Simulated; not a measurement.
# NaAs+ (doublet): wave-function methods side by side, cc-pVDZ

Aim: climb from Hartree-Fock through coupled cluster for NaAs+ (doublet) at one geometry and basis, and see what each rung misses.

Computed with an electronic-structure code, Gaussian basis. Level: cc-pVDZ, core rule «outside noble gas», up to 19 orbitals frozen.

To be run: UHF; CCSD(T) on ROHF; CCSD(T) on UHF; BCCD(T) on ROHF; CISD as a restricted active space (open shells left free, so some higher excitations enter); CCSDT(Q) on ROHF; CCSDT(Q) on UHF; CISDTQ; Full CI.

21 further runs of the same task are left out: 7 for a known fault of the program, 5 that didn't finish, 9 set aside as unsound or not needed. Runs told in other sessions of the task aren't counted.

## Step 1: The system

The geometry is a PBE0/def2-TZVP stationary point (not a proven minimum) of the parent state, kept for this charge and spin. No spin-orbit coupling is included. The filled d shell of As may be among the frozen orbitals whatever the setting's name suggests.

2 atoms, charge 1, spin multiplicity 2.

Atoms are counted from 1 here; the program's logs count them from 0.

Bond lengths: As1–Na2 2.716 Å.

In the tables R marks a restricted open-shell determinant and U an unrestricted one; energies count from the table's Hartree-Fock row.

## Step 2: UHF

in.yaml reads:

```yaml
crystal:
  periodic: [false, false, false]
  atoms:
    - {symbol: As, position_ang: [0.000000, 0.000000, 0.000000]}
    - {symbol: Na, position_ang: [0.000000, 0.000000, 2.716500]}
basis:
  gaussian: {orbitals: cc-pVDZ}
total_charge: 1
magnetization: {spin_polarized: true, initial_magnetization: 1}
hamiltonian: {xc: hf}
output: {orbitals: {seedname: orbitals}}
```

Launch:

```
> dft run in.yaml --threads 1 --pin off --events-out ev --progress --plain --max-ram 2393MiB
```

Log:

```text
Functional definition: HF
  name "HF"
  cite "Fock, Z. Phys. 61, 126 (1930) doi:10.1007/BF01340294"
  parent pbe
  exchange = exact_x
  correlation = 0
496 factors; integrals over basis functions are off by at most 3.2e-4 eV
mean field evaluation 1: about -65192.0599 eV, gradient 6.5e0 eV
mean field evaluation 2: about -65192.0696 eV, gradient 6.5e0 eV
mean field evaluation 4: about -65192.3471 eV, gradient 4.5e-1 eV
mean field evaluation 8: about -65192.3498 eV, gradient 3.9e-4 eV
mean field evaluation 16: about -65193.2658 eV, gradient 3.5e-3 eV
mean field evaluation 32: about -65192.3498 eV, gradient 3.7e-4 eV
mean field evaluation 64: about -65193.1881 eV, gradient 1.3e-1 eV
mean field evaluation 96: about -65193.2587 eV, gradient 9.0e-2 eV
mean field evaluation 128: about -65193.1656 eV, gradient 9.7e-2 eV
mean field evaluation 160: about -65192.3498 eV, gradient 8.2e-4 eV
mean field -65193.26584760 eV, -2395.8083303166 hartree, gradient 4.9e-6 eV, S^2 1.736855; 7 other end points of the search recorded, 0 dependent functions left out
reference -65193.26584760 eV, -2395.8083303166 hartree; 22, 21 occupied and 23, 24 virtual orbitals, 496 factors
Total energy: -65193.26584760 eV, -2395.8083303166 hartree
```

Run time: 2.1 s. Hardware: 1 thread of Arm Neoverse V1, shared host.

From the report: ⟨S²⟩ of the determinant 1.737 (pure doublet: 0.75). The determinant of HF (⟨S²⟩ 1.74) is far from a pure spin state, so its energy mixes those of several spin states; that is harmless only where they are near-degenerate.

## Step 3: CCSD(T) on ROHF

in.yaml reads:

```yaml
crystal:
  periodic: [false, false, false]
  atoms:
    - {symbol: As, position_ang: [0.000000, 0.000000, 0.000000]}
    - {symbol: Na, position_ang: [0.000000, 0.000000, 2.716500]}
basis:
  gaussian: {orbitals: cc-pVDZ}
total_charge: 1
magnetization: {spin_polarized: false, initial_magnetization: 1}
correlation: {method: ccsd_t, electrons: outside_noble_gas}
```

The command is unchanged.

Log (excerpt; [...] marks lines left out):

```text
Functional definition: HF
  name "HF"
  cite "Fock, Z. Phys. 61, 126 (1930) doi:10.1007/BF01340294"
  parent pbe
[...]
496 factors; integrals over basis functions are off by at most 3.2e-4 eV
[...]
mean field -65192.25826302 eV, -2395.7713022661 hartree, gradient 8.4e-6 eV, S^2 0.750000; 12 other end points of the search recorded, 0 dependent functions left out
[...]
determinant -65192.25826302 eV, -2395.7713022661 hartree, with singles and doubles -65194.56889428 eV, -2395.8562163990 hartree
determinant -65191.63738569 eV, -2395.7484854451 hartree, with singles and doubles -65193.95915412 eV, -2395.8338088614 hartree
determinant -65191.05390787 eV, -2395.7270430307 hartree, with singles and doubles -65192.30000304 eV, -2395.7728361838 hartree
unrestricted determinant -65193.26584760 eV, -2395.8083303167 hartree, S^2 1.7369
19 core orbitals not correlated: weight in the atoms' cores, before any rotation towards them, 1.000 or more for the frozen orbitals, at most 0.000 for the correlated occupied ones
reference -65192.25826302 eV, -2395.7713022661 hartree; 3, 2 occupied and 23, 24 virtual orbitals, 496 factors
second order -1.67339020 eV of doubles, -0.05855146 eV of singles
cycle   1  -2.30937938 eV  change   -3.1e-2 eV  update   1.7e-2
[...]
cycle  12  -2.32176336 eV  change    3.9e-7 eV  update   3.8e-6
perturbative correction -0.05962433 eV, -0.0021911539 hartree
Total energy: -65194.63965071 eV, -2395.8588166496 hartree
```

It took 5.5 s on 1 thread of Arm Neoverse V1, shared host.

From the report: correlation -2.3814 eV; T1 0.017; largest double amplitude 0.22.

## Step 4: CCSD(T) on UHF

in.yaml, as its differences from that of step 3:

```diff
@@ -8,3 +8,3 @@
 total_charge: 1
-magnetization: {spin_polarized: false, initial_magnetization: 1}
+magnetization: {spin_polarized: true, initial_magnetization: 1}
 correlation: {method: ccsd_t, electrons: outside_noble_gas}
```

Same command.

Log (excerpt; [...] marks lines left out):

```text
Functional definition: HF
  name "HF"
  cite "Fock, Z. Phys. 61, 126 (1930) doi:10.1007/BF01340294"
  parent pbe
[...]
496 factors; integrals over basis functions are off by at most 3.2e-4 eV
[...]
mean field -65193.26584760 eV, -2395.8083303166 hartree, gradient 5.6e-7 eV, S^2 1.736855; 18 other end points of the search recorded, 0 dependent functions left out
determinant -65193.26584760 eV, -2395.8083303166 hartree, with singles and doubles -65195.22289929 eV, -2395.8802506395 hartree
determinant -65193.17598986 eV, -2395.8050281055 hartree, with singles and doubles -65195.21927368 eV, -2395.8801174011 hartree
determinant -65193.16523653 eV, -2395.8046329278 hartree, with singles and doubles -65195.22026998 eV, -2395.8801540142 hartree
determinant -65191.72769372 eV, -2395.7518042040 hartree, with singles and doubles -65194.05000325 eV, -2395.8371475052 hartree
determinant -65193.26584760 eV, -2395.8083303166 hartree, with singles and doubles -65195.28976585 eV, -2395.8827079405 hartree
determinant -65193.17598986 eV, -2395.8050281055 hartree, with singles and doubles -65195.25484103 eV, -2395.8814244768 hartree
determinant -65193.16523653 eV, -2395.8046329278 hartree, with singles and doubles -65195.25463263 eV, -2395.8814168184 hartree
19 core orbitals not correlated: weight in the atoms' cores, before any rotation towards them, 1.000 or more for the frozen orbitals, at most 0.000 for the correlated occupied ones
reference -65193.16523653 eV, -2395.8046329278 hartree; 3, 2 occupied and 23, 24 virtual orbitals, 496 factors
second order -1.28631439 eV of doubles, -0.00000000 eV of singles
cycle   1  -2.08939640 eV  change   -3.0e-7 eV  update   4.7e-6
perturbative correction -0.29714988 eV, -0.0109200567 hartree
WARN: in the space of 8 natural orbitals, full CI finds another state of this spin 0.493 eV below this run's state, or below the method's energy where it doesn't find this run's state
WARN: the results are in doubt because among natural orbitals full CI differs from the method by +1.500 eV
Total energy: -65195.55178281 eV, -2395.8923368861 hartree
In doubt: among natural orbitals full CI differs from the method by +1.500 eV
```

Run time: 11 s. Hardware: 1 thread of Arm Neoverse V1, shared host.

From the report: ⟨S²⟩ of the determinant 1.777 (pure doublet: 0.75); correlation -2.3865 eV; T1 0.008; largest double amplitude 0.32. The determinant of CCSD(T) (⟨S²⟩ 1.78) is far from a pure spin state, so its energy mixes those of several spin states; high orders of coupled cluster remove much of that, low ones don't. Mind the lines of doubt at the end of the log.

## Step 5: BCCD(T) on ROHF

in.yaml, as its differences from that of step 4:

```diff
@@ -8,3 +8,3 @@
 total_charge: 1
-magnetization: {spin_polarized: true, initial_magnetization: 1}
-correlation: {method: ccsd_t, electrons: outside_noble_gas}
+magnetization: {spin_polarized: false, initial_magnetization: 1}
+correlation: {method: bccd_t, electrons: outside_noble_gas}
```

Same command.

Log (excerpt; [...] marks lines left out):

```text
Functional definition: HF
  name "HF"
  cite "Fock, Z. Phys. 61, 126 (1930) doi:10.1007/BF01340294"
  parent pbe
[...]
496 factors; integrals over basis functions are off by at most 3.2e-4 eV
[...]
mean field -65192.25826302 eV, -2395.7713022661 hartree, gradient 8.4e-6 eV, S^2 0.750000; 12 other end points of the search recorded, 0 dependent functions left out
[...]
determinant -65192.25826302 eV, -2395.7713022661 hartree, with singles and doubles -65194.56889428 eV, -2395.8562163990 hartree
determinant -65191.63738569 eV, -2395.7484854451 hartree, with singles and doubles -65193.95915412 eV, -2395.8338088614 hartree
determinant -65191.05390787 eV, -2395.7270430307 hartree, with singles and doubles -65192.30000304 eV, -2395.7728361838 hartree
unrestricted determinant -65193.26584760 eV, -2395.8083303167 hartree, S^2 1.7369
19 core orbitals not correlated: weight in the atoms' cores, before any rotation towards them, 1.000 or more for the frozen orbitals, at most 0.000 for the correlated occupied ones
reference -65192.25826302 eV, -2395.7713022661 hartree; 3, 2 occupied and 23, 24 virtual orbitals, 496 factors
second order -1.67339020 eV of doubles, -0.05855146 eV of singles
cycle   1  -2.31083341 eV  change   -3.2e-2 eV  update   1.7e-2
[...]
cycle  12  -2.32240456 eV  change   -7.2e-8 eV  update   3.6e-6
perturbative correction -0.05809728 eV, -0.0021350358 hartree
Total energy: -65194.63876486 eV, -2395.8587840954 hartree
```

Wall time 5.5 s (1 thread of Arm Neoverse V1, shared host).

From the report: correlation -2.3805 eV; largest double amplitude 0.22.

## Step 6: CISD as a restricted active space (open shells left free, so some higher excitations enter)

in.yaml, as its differences from that of step 5:

```diff
@@ -9,2 +9,2 @@
 magnetization: {spin_polarized: false, initial_magnetization: 1}
-correlation: {method: bccd_t, electrons: outside_noble_gas}
+correlation: {active_space: {ras: {orbitals: [2, 1, 23], electrons: 5, max_holes: 2, max_particles: 2}, fixed_orbitals: true}}
```

Launched as before.

Log:

```text
Functional definition: HF
  name "HF"
  cite "Fock, Z. Phys. 61, 126 (1930) doi:10.1007/BF01340294"
  parent pbe
  exchange = exact_x
  correlation = 0
496 factors; integrals over basis functions are off by at most 3.2e-4 eV
mean field evaluation 1: about -65192.0684 eV, gradient 7.9e0 eV
mean field evaluation 2: about -65192.0779 eV, gradient 7.9e0 eV
mean field evaluation 4: about -65192.2576 eV, gradient 2.9e-1 eV
mean field evaluation 8: about -65192.2583 eV, gradient 1.2e-3 eV
mean field evaluation 16: about -65192.2583 eV, gradient 5.1e-7 eV
mean field evaluation 32: about -65191.6374 eV, gradient 4.1e-6 eV
mean field evaluation 64: about -65191.6374 eV, gradient 8.1e-5 eV
mean field -65192.25826302 eV, -2395.7713022661 hartree, gradient 8.4e-6 eV, S^2 0.750000; 11 other end points of the search recorded, 0 dependent functions left out
reference -65192.25826302 eV, -2395.7713022661 hartree; 22, 21 occupied and 23, 24 virtual orbitals, 496 factors
state -65194.50355238 eV, -2395.8538151283 hartree
Total energy: -65194.50355238 eV, -2395.8538151283 hartree
```

Run time: 2 s. Hardware: 1 thread of Arm Neoverse V1, shared host.

From the report: 1,714 determinants.

[end of part 1 of 2]
